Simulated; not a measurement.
# Be5Fe: candidate structures

Aim: relax 2 candidate structures of Be5Fe by the same steps and rank them by energy.

Method: DFT PBE, scalar-relativistic, plane waves, PAW.

### Step 1. The system as given

It takes space group F-43m (No. 216, cubic). Conventional cell: a = 5.839 Å, b = 5.839 Å, c = 5.839 Å, α = 90.00°, β = 90.00°, γ = 90.00°. Be (site symmetry 3m) is surrounded by 6 Be at 2.05 to 2.08 Å. Around Be (site symmetry -43m) lie 12 Be at 2.42 Å and 4 Fe at 2.53 Å. Around Fe (site symmetry -43m) lie 16 Be at 2.42 to 2.53 Å.

Coordinates:

```cif
data_structure
_symmetry_space_group_name_H-M 'F-43m'
_symmetry_Int_Tables_number 216
_cell_length_a 5.8386
_cell_length_b 5.8386
_cell_length_c 5.8386
_cell_angle_alpha 90.000
_cell_angle_beta 90.000
_cell_angle_gamma 90.000
_cell_volume 199.03
loop_
_atom_site_label
_atom_site_type_symbol
_atom_site_symmetry_multiplicity
_atom_site_Wyckoff_symbol
_atom_site_fract_x
_atom_site_fract_y
_atom_site_fract_z
_atom_site_occupancy
Be1 Be 16 e 0.37576 0.12424 0.37576 1
Be2 Be 4 b 0.50000 0.00000 0.00000 1
Fe1 Fe 4 d 0.25000 0.25000 0.75000 1
```

This is candidate A: structure listed in a database for this formula (F-43m, No. 216).

### Step 2. Probe: one point at the start (candidate A)

input.yaml

```yaml
crystal:
  lattice:
    - [0.0, 2.9193054303, 2.9193054303]
    - [2.9193054303, 0.0, 2.9193054303]
    - [2.9193054303, 2.9193054303, 0.0]
  atoms:
    - { symbol: Be, position: [0.87575571, 0.87575571, 0.87575571] }
    - { symbol: Be, position: [0.87575571, 0.87575571, 0.37273286] }
    - { symbol: Be, position: [0.87575571, 0.37273286, 0.87575571] }
    - { symbol: Be, position: [0.37273286, 0.87575571, 0.87575571] }
    - { symbol: Be, position: [0.5, 0.5, 0.5] }
    - { symbol: Fe, position: [0.25, 0.25, 0.25], spin: 4.0 }
basis:
  ecutwfc: 420
kpoints:
  mp_grid: { grid: [6, 6, 6] }
hamiltonian:
  xc: pbe
scf:
  occupations: { method: gaussian, width: 0.1 }
  lower_state_search: "off"
output:
  forces: true
  stress: true
  eigenvalues: true
  populations: true
magnetization:
  spin_polarized: true
```

Launch:

```bash
> dft run input.yaml --threads 1 --pin off --max-ram 2560MiB --backend cpu --events-out ev --progress --plain --runs-dir out
```

Log (excerpt; [...] marks lines left out):

```text
[...]
SCF converged after 12 iterations
Magnetization: 1.6113 μB (13.8056 up, 12.1944 down)
Absolute magnetization: 1.7299 μB (∫|ρ↑−ρ↓|, with the PAW one-centre terms)
Spin contamination: 0.0528 ħ² per cell (⟨S²⟩ above its minimum at these occupations)
Per-site moments (μB) at R_I (Å): [(0.0019441895051007735, 0.8463595657319062), (0.0019441895051005985, 0.8463595657319062), (0.0019441895051006978, 0.8463595657319062), (0.0019441895051006308, 0.8463595657319062), (0.01329087915924735, 0.9990346758492124), (1.454687292698611, 0.9979371325981257)]
Free energy (F): -4944.843874 eV
[...]
E sigma→0 (E₀):  -4944.836401 eV
Entropy (-TS):   -0.014947 eV (-2.491 meV/atom)
[...]
  atom   4  Be     0.03344881    -0.03344881    -0.03344881
  atom   5  Be    -0.00000000    -0.00000000     0.00000000
  atom   6  Fe     0.00000000     0.00000000    -0.00000000
[...]
--- Stress (GPa, compression-positive) ---
       -0.628888      -0.000000      -0.000000
        0.000000      -0.628888       0.000000
       -0.000000       0.000000      -0.628888
  P = ⅓ Tr σ = -0.6289 GPa (-6.289 kbar)
--- Band table (eV; the first three rows and the last of 32) ---
[... band rows left out ...]
[...]
--- Löwdin populations: 6 sites ---
  site symbol       q [e]    m [muB]
     0     Be      1.2214     0.0129
     1     Be      1.2214     0.0129
     2     Be      1.2214     0.0129
     3     Be      1.2214     0.0129
     4     Be      1.0908    -0.0091
     5     Fe     16.5398     1.4893
  spilling = 0.133991 (of n_electrons = 26.000000)
```

Run time: 4.9 s. Hardware: 1 thread of Arm Neoverse V2, shared host; peak memory 0.32 GiB.

Per atom:

```
atom  moment in the atom's sphere (μB)  Löwdin electrons
 Be1                              0.00              1.22
 Be2                              0.00              1.22
 Be3                              0.00              1.22
 Be4                              0.00              1.22
 Be5                              0.01              1.09
 Fe6                              1.45             16.54
```

The Löwdin counts miss 3.48 of the 26 electrons, which the atomic orbitals do not span, so they are no charges.

The probe gives pressure -0.6 GPa, largest force 0.06 eV/Å, gap on this mesh none (metal). The gap decides the next run's mesh: 12×12×12 points.

### Step 3. The relaxation (candidate A)

Edit input.yaml of step 2 so:

```diff
@@ -11,3 +11,3 @@
     - { symbol: Be, position: [0.5, 0.5, 0.5] }
-    - { symbol: Fe, position: [0.25, 0.25, 0.25], spin: 4.0 }
+    - { symbol: Fe, position: [0.25, 0.25, 0.25], spin: 1.6 }
 basis:
@@ -15,3 +15,3 @@
 kpoints:
-  mp_grid: { grid: [6, 6, 6] }
+  mp_grid: { grid: [12, 12, 12] }
 hamiltonian:
@@ -20,3 +20,2 @@
   occupations: { method: gaussian, width: 0.1 }
-  lower_state_search: "off"
 output:
@@ -28 +27,6 @@
   spin_polarized: true
+relax:
+  adjacent_minimum: "off"
+  f_tol: 0.01
+  max_steps: 80
+  cell: { stress_tol: 0.05 }
```

Launch:

```bash
> dft run input.yaml --threads 1 --pin off --max-ram 2560MiB --backend cpu --events-out ev --progress --plain --runs-dir out
```

Log:

```text
Warning: RAYON_NUM_THREADS=1 ignored (pool sized by the plan → 1); use --threads N
Engine: dft, aarch64-unknown-linux-gnu
Pseudopotentials: kind: paw
Pseudopotential: Be, paw, valence charge 2, recommended cutoff 420 eV (normal), Be.paw
Pseudopotential: Fe, paw, valence charge 16, recommended cutoff 420 eV (normal), Fe.paw
Functional definition: PBE
  parameter kappa = 0.804
  parameter beta = 0.06672455060314922
  exchange = pbe_x(kappa = kappa, mu = beta*pi^2/3)
  correlation = pbe_c(beta = beta)
Crystal: 6 atoms, lattice volume = 49.759 Å³
Basis set: ecut = 420 eV, 941 PW (Γ), exchange–correlation on 60×60×60 points (8 copies of the dense FFT grid, shifted against one another)
Bands: 20, of which v1, the nominal top of the filled ones, is band 13 counted from 1 (12 counted from 0)
Symmetry: 24 space group operations
Space group: F-43m (ITA 216), of the structure as read, at distance tolerance 3.7e-5 Å
Magnetic group: BNS 216.74 (UNI 1576), of the structure as read, at distance tolerance 3.7e-5 Å
k-points: 72 of 1728 (time reversal used)
Non-local potential: Be, projectors of the file, l = 0: 2, l = 1: 2, l = 2: 1
Non-local potential: Fe, projectors of the file, l = 0: 3, l = 1: 2, l = 2: 3, l = 3: 1
PAW form: soft (Blöchl's): semilocal exchange-correlation on the pseudo side does not see the compensation charge
PAW one-centre angular grid: Be, 110 points (default); XC on 64 Gauss nodes
PAW one-centre angular grid: Fe, 590 points (default); XC on 64 Gauss nodes
Initial density: superposition of atomic densities (chi_scale 0.1, normalization cell)
Starting moments: Σ|m| = 1.6 μB on 1 of 6 sites
Initial wavefunctions: pseudopotential atomic-orbital guess
Functional: x = pbe(κ = 0.804, μ = 0.2195149727645171), c = pbe(β = 0.06672455060314922)
SCF iter   1: F=—  HF=-4946.454916 eV  |F-HF|=—  |Δ(HF+E_count)|=         —  Δρ=6.44e-2 (↑5.57e-2 ↓6.44e-2)  dr2=7.67e0  dr2_m=1.72e-2  M=1.732 μB ∫|m|=1.837 μB  β_m=0.30  ethr=3.10e-3  ⟨swp⟩=5.1  Hψ=13905  notcnv=0  defer=13
Mixer restart at iter 1: flushing history
preconditioner: auto → Kerker (q_TF=auto, 2.449 Å⁻¹)  [metal: Δε(μ)=0.005 eV  Ē_g=8.040 eV  σ=0.100 eV  W_gap=0.03  n_scr=14 (ndim 8)  ℏωp=22.3 eV  f_vac=0.000  D(μ)=3.56/eV (n_scr^D=50)]
spin=Collinear: Kerker preconditioning applied to the charge; magnetization (m = ρ↑ − ρ↓) channel mixes plain (no charge-response kernel on spin).
SCF iter   2: F=—  HF=-4944.336623 eV  |F-HF|=—  |Δ(HF+E_count)|=    2.12e0  Δρ=1.85e-2 (↑1.41e-2 ↓1.85e-2)  dr2=8.00e-1  dr2_m=3.96e-2  M=1.706 μB ∫|m|=1.861 μB  β_m=0.33  ethr=3.10e-3  ⟨swp⟩=2.1  Hψ=6556  notcnv=0  defer=227
SCF iter   3: F=—  HF=-4944.323971 eV  |F-HF|=—  |Δ(HF+E_count)|=   1.27e-2  Δρ=1.34e-2 (↑1.34e-2 ↓9.26e-3)  dr2=3.23e-1  dr2_m=1.52e-2  M=1.684 μB ∫|m|=1.859 μB  β_m=0.61  ethr=3.08e-3  ⟨swp⟩=2.0  Hψ=4757  notcnv=0  defer=230
SCF iter   4: F=—  HF=-4944.740158 eV  |F-HF|=—  |Δ(HF+E_count)|=   4.16e-1  Δρ=1.05e-2 (↑9.02e-3 ↓1.05e-2)  dr2=2.10e-1  dr2_m=5.94e-4  M=1.625 μB ∫|m|=1.817 μB  β_m=0.81  ethr=1.24e-3  ⟨swp⟩=2.2  Hψ=4836  notcnv=0  defer=229
SCF iter   5: F=—  HF=-4944.845308 eV  |F-HF|=—  |Δ(HF+E_count)|=         —  Δρ=8.86e-3 (↑8.86e-3 ↓3.10e-3)  dr2=1.21e-2  dr2_m=1.51e-2  M=1.504 μB ∫|m|=1.665 μB  β_m=0.81  ethr=8.09e-4  ⟨swp⟩=2.6  Hψ=5870  notcnv=0  defer=237
Mixer restart at iter 5: flushing history
SCF iter   6: F=—  HF=-4944.843886 eV  |F-HF|=—  |Δ(HF+E_count)|=   1.42e-3  Δρ=4.70e-3 (↑1.73e-3 ↓4.70e-3)  dr2=1.69e-2  dr2_m=1.12e-3  M=1.494 μB ∫|m|=1.649 μB  β_m=0.76  ethr=4.67e-5  ⟨swp⟩=2.0  Hψ=5623  notcnv=0  defer=243
SCF iter   7: F=—  HF=-4944.843806 eV  |F-HF|=—  |Δ(HF+E_count)|=   8.06e-5  Δρ=4.46e-3 (↑4.46e-3 ↓1.49e-3)  dr2=1.11e-2  dr2_m=1.09e-3  M=1.490 μB ∫|m|=1.641 μB  β_m=0.67  ethr=4.67e-5  ⟨swp⟩=2.0  Hψ=5436  notcnv=0  defer=236
SCF iter   8: F=—  HF=-4944.841692 eV  |F-HF|=—  |Δ(HF+E_count)|=   2.11e-3  Δρ=4.80e-4 (↑4.80e-4 ↓3.09e-4)  dr2=2.62e-5  dr2_m=6.47e-5  M=1.485 μB ∫|m|=1.633 μB  β_m=0.83  ethr=4.27e-5  ⟨swp⟩=2.2  Hψ=5082  notcnv=0  defer=236
SCF iter   9: F=—  HF=-4944.841666 eV  |F-HF|=—  |Δ(HF+E_count)|=   2.68e-5  Δρ=3.69e-4 (↑1.10e-4 ↓3.69e-4)  dr2=4.03e-5  dr2_m=2.59e-5  M=1.484 μB ∫|m|=1.629 μB  β_m=0.71  ethr=1.01e-7  ⟨swp⟩=2.0  Hψ=4814  notcnv=0  defer=236
SCF iter  10: F=—  HF=-4944.841673 eV  |F-HF|=—  |Δ(HF+E_count)|=   7.05e-6  Δρ=1.73e-4 (↑1.97e-5 ↓1.73e-4)  dr2=1.43e-5  dr2_m=3.82e-6  M=1.485 μB ∫|m|=1.630 μB  β_m=0.86  ethr=1.01e-7  ⟨swp⟩=1.5  Hψ=3250  notcnv=0  defer=236
SCF iter  11: F=—  HF=-4944.841675 eV  |F-HF|=—  |Δ(HF+E_count)|=   2.14e-6  Δρ=4.40e-5 (↑9.62e-6 ↓4.40e-5)  dr2=7.81e-7  dr2_m=3.10e-7  M=1.485 μB ∫|m|=1.631 μB  β_m=0.93  ethr=5.50e-8  ⟨swp⟩=1.7  Hψ=3285  notcnv=0  defer=236
SCF iter  12: F=—  HF=-4944.841675 eV  |F-HF|=—  |Δ(HF+E_count)|=   6.37e-8  Δρ=2.41e-6 (↑2.18e-6 ↓2.41e-6)  dr2=4.26e-10  dr2_m=2.29e-9  M=1.485 μB ∫|m|=1.631 μB  β_m=0.96  ethr=3.00e-9  ⟨swp⟩=2.1  Hψ=3681  notcnv=0  defer=236
SCF iter  13: F=-4944.841675 eV  HF=-4944.841675 eV  |F-HF|=1.18e-11  |Δ(HF+E_count)|=  8.78e-10  Δρ=2.43e-7 (↑2.43e-7 ↓1.40e-7)  dr2=4.19e-11  dr2_m=5.75e-12  M=1.485 μB ∫|m|=1.631 μB  ethr=1.64e-12  ⟨swp⟩=6.0  Hψ=11228  notcnv=0
SCF 1 converged in 13 iterations: F = -4944.841675 eV  dr2 = 4.19e-11
relax step   1: F+E_penalty+E_count = -4944.84167500 eV  Δ(F+E_penalty+E_count) = +0.000e0 eV  max|allowed force component| = 3.036e-2 eV/Å  Δτ_max = 0.0000 Å  P = -0.865 GPa  Ω = 49.759 Å³  (13 SCF iters, dr2 threshold 1.00e-7 eV, accepted)
[... 16 lines left out ...]
relax step   2: F+E_penalty+E_count = -4944.84251307 eV  Δ(F+E_penalty+E_count) = -8.381e-4 eV  max|allowed force component| = 1.414e-2 eV/Å  Δτ_max = 0.0009 Å  P = -0.406 GPa  Ω = 49.595 Å³  energy of the carried Pulay correction = +4.751e-5 eV  (9 SCF iters, dr2 threshold 6.00e-7 eV, accepted)
[... 14 lines left out ...]
relax step   3: F+E_penalty+E_count = -4944.84277253 eV  Δ(F+E_penalty+E_count) = -2.595e-4 eV  max|allowed force component| = 1.123e-4 eV/Å  Δτ_max = 0.0008 Å  P = +0.007 GPa  Ω = 49.450 Å³  energy of the carried Pulay correction = +8.946e-5 eV  (10 SCF iters, dr2 threshold 4.13e-7 eV, accepted)
[... 13 lines left out ...]
relax step   4: F+E_penalty+E_count = -4944.84268143 eV  Δ(F+E_penalty+E_count) = +9.111e-5 eV  max|allowed force component| = 1.066e-4 eV/Å  Δτ_max = 0.0000 Å  P = +0.006 GPa  Ω = 49.450 Å³  stress off target by 5.76e-3 GPa  SCF on the basis re-selected at this cell (its energy is not comparable with the rows above)  (9 SCF iters)
basis re-selected at this cell: Δ(F+E_penalty+E_count) = +9.111e-5 eV, ΔP = -0.001 GPa vs the last step (what re-selecting the basis moved, of the pressure what is left beyond the Pulay correction that the steps carried, after the strain that the cell walked since its last selection, with what the two solves' SCF thresholds leave and, on support functions, any second-order correction that the steps lacked; it is no measure of the basis error at this ecutwfc). This SCF's stress stands 5.76e-3 GPa from its target on what of the cell is left free (relax.cell.stress_tol is 5.00e-2 GPa) and its largest allowed force component is 1.07e-4 eV/Å (relax.f_tol is 1.00e-2 eV/Å): within both
SCF converged after 9 iterations
Magnetization: 1.4721 μB (13.7361 up, 12.2639 down)
Absolute magnetization: 1.6159 μB (∫|ρ↑−ρ↓|, with the PAW one-centre terms)
Spin contamination: 0.0513 ħ² per cell (⟨S²⟩ above its minimum at these occupations)
Per-site moments (μB) at R_I (Å): [(-4.388573551021877e-5, 0.8434648742805597), (-4.388573551005469e-5, 0.8434648742805597), (-4.388573551024356e-5, 0.8434648742805597), (-4.388573551021215e-5, 0.8434648742805597), (0.009935112053770161, 0.9970904656949614), (1.3528678818220925, 0.9957516353666964)]
Free energy (F): -4944.842681 eV
Harris-Foulkes:  -4944.842681 eV  (|F-HF|=1.82e-12)
Internal energy: -4944.824617 eV  (E = F + TS)
E sigma→0 (E₀):  -4944.833649 eV
Entropy (-TS):   -0.018065 eV (-3.011 meV/atom)
Fermi energy:    9.881562 eV
--- Per-component energies (eV) ---
  E_band       = -287.231204
  E_kinetic    = 459.673555
  E_local      = -3184.451785  (includes V_loc(G=0)·N_el)
  E_nonlocal   = 238.673404
  E_hartree    = 1380.374039
  E_xc         = -218.331978
  E_vxc        = -257.837690  (∫ρ·V_xc dr)
  E_paw        = -1662.937226  (= ΣΔE_a)
  E_vpaw       = -304.037506  (= ΣTr[D̂ρ^β])
  E_aug_tail   = 0.000770  (compensation charges beyond the density's cutoff)
  E_ewald      = -1957.825396
  E_smearing   = -0.018065  (= −TS)
  E_closure    = -0.000000  (closes the sum)
  Σ components = -4944.842681   (vs F -4944.842681, Δ=0.00e0)
--- Forces (eV/Å), atoms counted from 1 ---
  atom   1  Be    -0.00010663    -0.00010663    -0.00010663
  atom   2  Be     0.00010663     0.00010663    -0.00010663
  atom   3  Be     0.00010663    -0.00010663     0.00010663
  atom   4  Be    -0.00010663     0.00010663     0.00010663
  atom   5  Be    -0.00000000    -0.00000000    -0.00000000
  atom   6  Fe     0.00000000    -0.00000000    -0.00000000
  max |Σ_I F_I| component: 2.20e-17 eV/Å
--- Stress (GPa, compression-positive) ---
        0.005757      -0.000000      -0.000000
       -0.000000       0.005757       0.000000
       -0.000000       0.000000       0.005757
  P = ⅓ Tr σ = 0.0058 GPa (0.058 kbar)
--- Band table (eV; the first three rows and the last of 144) ---
  k-point 0 ↑: bands = ["-77.2553", "-43.3154", "-43.3154", "-43.3154", "-0.1701", "6.6001", "6.6001", "6.6001", "6.6888", "7.7280", "7.7280", "10.5160", "10.5160", "10.5160", "13.4967", "13.4967", "13.4967", "14.1117", "14.9310", "14.9310"]
  k-point 1 ↑: bands = ["-77.2553", "-43.3155", "-43.3154", "-43.3154", "-0.0972", "6.2782", "6.6181", "6.6181", "6.8508", "7.7267", "7.7267", "10.1583", "10.4784", "10.4784", "13.3188", "13.3188", "13.7126", "14.4382", "15.0149", "15.0149"]
  k-point 2 ↑: bands = ["-77.2553", "-43.3157", "-43.3155", "-43.3155", "0.1209", "5.7141", "6.6649", "6.6649", "6.9348", "7.7361", "7.7361", "9.5538", "10.3400", "10.3400", "12.9795", "12.9795", "13.8286", "15.2537", "15.2537", "15.3966"]
  k-point 71 ↓: bands = ["-75.7395", "-41.8330", "-41.8329", "-41.8327", "3.6136", "3.8065", "4.3045", "4.5029", "8.3328", "9.1189", "9.1534", "9.4747", "9.9103", "10.6846", "11.6399", "14.4829", "14.6233", "17.5782", "18.8727", "19.3584"]
--- Relaxed structure (3 steps of the walk, 3 accepted, 1 SCFs on fresh bases) ---
  F+E_penalty+E_count = -4944.84268143 eV   max|allowed force component| = 1.066e-4 eV/Å   (the final SCF, on the basis selected at the relaxed cell)
  cell:  # Å, volume = 49.4502 Å³
    - [2.9298389189149645e-34, 2.9132613925830206, 2.9132613925830206]
    - [2.9132613925830206, -1.2101508578127026e-33, 2.9132613925830206]
    - [2.9132613925830206, 2.9132613925830206, -4.58583482960603e-34]
  atoms:
    - { symbol: Be, position: [0.8759237652541726, 0.8759237652541726, 0.8759237652541726] }
    - { symbol: Be, position: [0.8759237652541726, 0.8759237652541726, 0.37222870423748156] }
    - { symbol: Be, position: [0.8759237652541726, 0.37222870423748156, 0.8759237652541725] }
    - { symbol: Be, position: [0.37222870423748156, 0.8759237652541726, 0.8759237652541725] }
    - { symbol: Be, position: [0.5, 0.5, 0.5] }
    - { symbol: Fe, position: [0.25, 0.25, 0.25] }
--- Löwdin populations: 6 sites ---
  site symbol       q [e]    m [muB]
     0     Be      1.2219     0.0120
     1     Be      1.2219     0.0120
     2     Be      1.2219     0.0120
     3     Be      1.2219     0.0120
     4     Be      1.0904    -0.0099
     5     Fe     16.5641     1.3898
  spilling = 0.132999 (of n_electrons = 26.000000)
```

Run time: 77 s. Hardware: 1 thread of Arm Neoverse V2, shared host; peak memory 0.45 GiB.

Step by step:

```csv
step,E - E(step 1) (eV/cell),largest force component (eV/Å),pressure (GPa),volume (Å³)
1,0.0000,0.0304,-0.87,49.76
2,-0.0008,0.0141,-0.41,49.59
3,-0.0011,0.0001,0.01,49.45
4,-0.0010,0.0001,0.01,49.45
```

Step 1 is the start. Step 4 repeats the geometry before it on a plane-wave basis chosen anew for that cell, so its energy need not be comparable with the rows above.

Lengths and angles in the start's conventional setting:

|  | before | after | change |
| --- | --- | --- | --- |
| a (Å) | 5.839 | 5.827 | -0.2 % |
| b (Å) | 5.839 | 5.827 | -0.2 % |
| c (Å) | 5.839 | 5.827 | -0.2 % |
| volume (Å³/atom) | 8.29 | 8.24 | -0.6 % |
| shortest distance (Å) | 2.052 | 2.045 | -0.3 % |
| space group (0.01 Å) | F-43m | F-43m | same |

Forces and stress were held to the start's 24 operations: a distortion of lower symmetry was not tested.

By site:

```
atom  moment in the atom's sphere (μB)  Löwdin electrons
 Be1                              0.00              1.22
 Be2                              0.00              1.22
 Be3                              0.00              1.22
 Be4                              0.00              1.22
 Be5                              0.01              1.09
 Fe6                              1.35             16.56
```

The Löwdin counts miss 3.46 of the 26 electrons, which the atomic orbitals do not span, so they are no charges.

[end of part 1 of 3]
